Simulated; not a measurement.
Nudged elastic band run: NaSi8C8, charge +1

Input file:

```yaml
crystal:
  lattice:
    - [0.0, 4.348, 4.348]
    - [4.348, 0.0, 4.348]
    - [4.348, 4.348, 0.0]
  atoms:
    - { symbol: Si, position: [0.01495161, -0.02159306, -0.00704931] }
    - { symbol: C, position: [0.142783, 0.10949353, 0.12428799] }
    - { symbol: Si, position: [0.01494609, -0.02158346, 0.51452912] }
    - { symbol: C, position: [0.12878923, 0.1152702, 0.62839262] }
    - { symbol: Si, position: [0.01494294, 0.49950754, -0.00679152] }
    - { symbol: C, position: [0.12894834, 0.61382605, 0.1295453] }
    - { symbol: Si, position: [0.00408935, 0.489415, 0.5036866] }
    - { symbol: C, position: [0.1289567, 0.61383503, 0.6285445] }
    - { symbol: Si, position: [0.50431516, -0.01130632, 0.00390738] }
    - { symbol: C, position: [0.62470049, 0.10944179, 0.12429153] }
    - { symbol: Si, position: [0.49334786, -0.02158391, 0.51454222] }
    - { symbol: C, position: [0.62470198, 0.10948188, 0.64238014] }
    - { symbol: Si, position: [0.49359767, 0.49949714, -0.0068142] }
    - { symbol: C, position: [0.62484604, 0.62709174, 0.12444268] }
    - { symbol: Si, position: [0.49361765, 0.49949822, 0.51454803] }
    - { symbol: C, position: [0.62994718, 0.61383244, 0.62853925] }
    - { symbol: Na, position: [0.75434373, 0.23856667, 0.25394576] }
total_charge: 1
basis:
  ecutwfc: 420.0
kpoints:
  mp_grid: { grid: [2, 2, 2] }
hamiltonian:
  xc: pbe
  dispersion: d3bj
  pseudopotentials: { kind: paw, paw: { folder: soft_1 } }
scf:
  occupations: { method: gaussian, width: 0.02 }
  lower_state_search: "off"
neb:
  images: 5
  f_tol: 0.05
  initial_path: linear
  max_iterations: 80
  spring: { min: 2.0, max: 10.0 }
  final_atoms:
    - { symbol: Si, position: [-0.02187556, 0.01399078, -0.00673683] }
    - { symbol: C, position: [0.10928344, 0.14175919, 0.12451361] }
    - { symbol: Si, position: [-0.02187275, 0.01398984, 0.5146912] }
    - { symbol: C, position: [0.11482845, 0.12793682, 0.62865319] }
    - { symbol: Si, position: [-0.01138724, 0.50336937, 0.00404255] }
    - { symbol: C, position: [0.10935815, 0.62379383, 0.12450017] }
    - { symbol: Si, position: [-0.02183707, 0.4925503, 0.51467872] }
    - { symbol: C, position: [0.10936599, 0.62379209, 0.6424133] }
    - { symbol: Si, position: [0.4993626, 0.01403505, -0.0066639] }
    - { symbol: C, position: [0.61353424, 0.12801404, 0.12981215] }
    - { symbol: Si, position: [0.48896761, 0.00322062, 0.50394202] }
    - { symbol: C, position: [0.61353713, 0.12801317, 0.6287093] }
    - { symbol: Si, position: [0.49936102, 0.49265384, -0.00665546] }
    - { symbol: C, position: [0.62703861, 0.62389982, 0.12456419] }
    - { symbol: Si, position: [0.49936144, 0.49265437, 0.51470895] }
    - { symbol: C, position: [0.61356837, 0.62909674, 0.62870272] }
    - { symbol: Na, position: [1.23863776, -0.24663004, 0.25402961] }
  order_check: true
```

Command:

```bash
$ dft run input.yaml --threads 1 --pin off --max-ram 3072MiB --backend cpu --events-out ev --progress --plain --runs-dir out
```

Output, in part (warnings, iteration lines):

```
NEB end point (image 0): max|allowed force component| = 1.371e-2 eV/Å (the criterion of neb.relax_end_points is 1.000e-2)
NEB end point (image 6): max|allowed force component| = 8.881e-3 eV/Å (the criterion of neb.relax_end_points is 1.000e-2)
NEB iter   1: max|band force component| = 5.019e1 eV/Å  barrier→ = 24.1899 eV  barrier← = 24.1900 eV  Δτ_max = 0.2000 Å  (63 SCF iters)
NEB iter   2: max|band force component| = 3.671e1 eV/Å  barrier→ = 14.4327 eV  barrier← = 14.4328 eV  Δτ_max = 0.1905 Å  (40 SCF iters)
NEB iter   3: max|band force component| = 1.493e1 eV/Å  barrier→ = 5.6253 eV  barrier← = 5.6254 eV  Δτ_max = 0.1837 Å  (38 SCF iters)
NEB iter   4: max|band force component| = 7.756e0 eV/Å  barrier→ = 3.6048 eV  barrier← = 3.6048 eV  Δτ_max = 0.1960 Å  (37 SCF iters)
NEB iter   5: max|band force component| = 3.273e0 eV/Å  barrier→ = 2.4327 eV  barrier← = 2.4327 eV  Δτ_max = 0.1924 Å  (36 SCF iters)
NEB iter   6: max|band force component| = 1.583e0 eV/Å  barrier→ = 2.3159 eV  barrier← = 2.3160 eV  Δτ_max = 0.1919 Å  (35 SCF iters)
NEB iter   7: max|band force component| = 1.374e0 eV/Å  barrier→ = 2.1575 eV  barrier← = 2.1576 eV  Δτ_max = 0.0972 Å  (34 SCF iters)
NEB iter   8: max|band force component| = 5.210e-1 eV/Å  barrier→ = 2.2114 eV  barrier← = 2.2114 eV  Δτ_max = 0.0218 Å  (29 SCF iters)
NEB iter   9: max|band force component| = 5.454e-1 eV/Å  barrier→ = 2.2115 eV  barrier← = 2.2116 eV  Δτ_max = 0.0109 Å  (27 SCF iters)
NEB iter  10: max|band force component| = 1.253e0 eV/Å  barrier→ = 2.2055 eV  barrier← = 2.2056 eV  CI = image 4  Δτ_max = 0.0218 Å  (26 SCF iters)
NEB iter  11: max|band force component| = 1.244e0 eV/Å  barrier→ = 2.2574 eV  barrier← = 2.2575 eV  CI = image 4  Δτ_max = 0.0437 Å  (27 SCF iters)
NEB iter  12: max|band force component| = 1.097e0 eV/Å  barrier→ = 2.3527 eV  barrier← = 2.3528 eV  CI = image 4  Δτ_max = 0.0876 Å  (28 SCF iters)
NEB iter  13: max|band force component| = 8.070e-1 eV/Å  barrier→ = 2.5021 eV  barrier← = 2.5022 eV  CI = image 4  Δτ_max = 0.1718 Å  (30 SCF iters)
NEB iter  14: max|band force component| = 4.143e-1 eV/Å  barrier→ = 2.5913 eV  barrier← = 2.5914 eV  CI = image 4  Δτ_max = 0.0388 Å  (31 SCF iters)
NEB iter  15: max|band force component| = 1.221e-1 eV/Å  barrier→ = 2.5948 eV  barrier← = 2.5949 eV  CI = image 4  Δτ_max = 0.0055 Å  (27 SCF iters)
NEB iter  16: max|band force component| = 1.113e-1 eV/Å  barrier→ = 2.5945 eV  barrier← = 2.5946 eV  CI = image 4  Δτ_max = 0.0031 Å  (22 SCF iters)
NEB iter  17: max|band force component| = 1.868e-2 eV/Å  barrier→ = 2.5944 eV  barrier← = 2.5944 eV  CI = image 4  CI's point: of a kind that is not told: the force calls were inconclusive, a negative curvature could not be distinguished from the path's own, the only one lies far off the path, or fixed occupations may fill a level only in part  Δτ_max = 0.0000 Å  (304 SCF iters)
```

The run converged. The profile has 2 maxima (images 1, 4) with wells between them (image 3): this band takes more than one step, which may be the mechanism or a detour left from its start path. Neighbouring images differ by up to 2.0 eV, so the band resolves the path poorly. By the program's own check the climbing image is of a kind that is not told: the force calls were inconclusive, a negative curvature could not be distinguished from the path's own, the only one lies far off the path, or fixed occupations may fill a level only in part (lowest curvatures found: -9.95 and 3.41 eV/Å²). Limits of this set-up: coarse k mesh, charged cell in a uniform background, uncorrected.

Final band (atoms are numbered from 1 in the order of the input):

| image | path coordinate (Å) | energy (eV) | Si5–Na17 (Å) | C10–Na17 (Å) | Si11–Na17 (Å) |
| --- | --- | --- | --- | --- | --- |
| 0 | 0.00 | 0.00 | 2.27 | 1.95 | 2.27 |
| 1 | 0.76 | 2.04 | 2.63 | 1.90 | 2.06 |
| 2 | 1.51 | 1.90 | 3.20 | 2.02 | 1.98 |
| 3 | 2.31 | 1.45 | 3.54 | 2.36 | 2.14 |
| 4 | 2.93 | 2.59 | 3.57 | 2.77 | 2.64 |
| 5 | 3.39 | 1.60 | 3.64 | 3.13 | 3.08 |
| 6 | 4.05 | 0.00 | 3.77 | 3.60 | 3.76 |

The run took 5.1 min on 1 thread of Intel(R) Xeon(R) Platinum 8488C (Sapphire Rapids), on a shared host, peak memory 0.66 GiB.
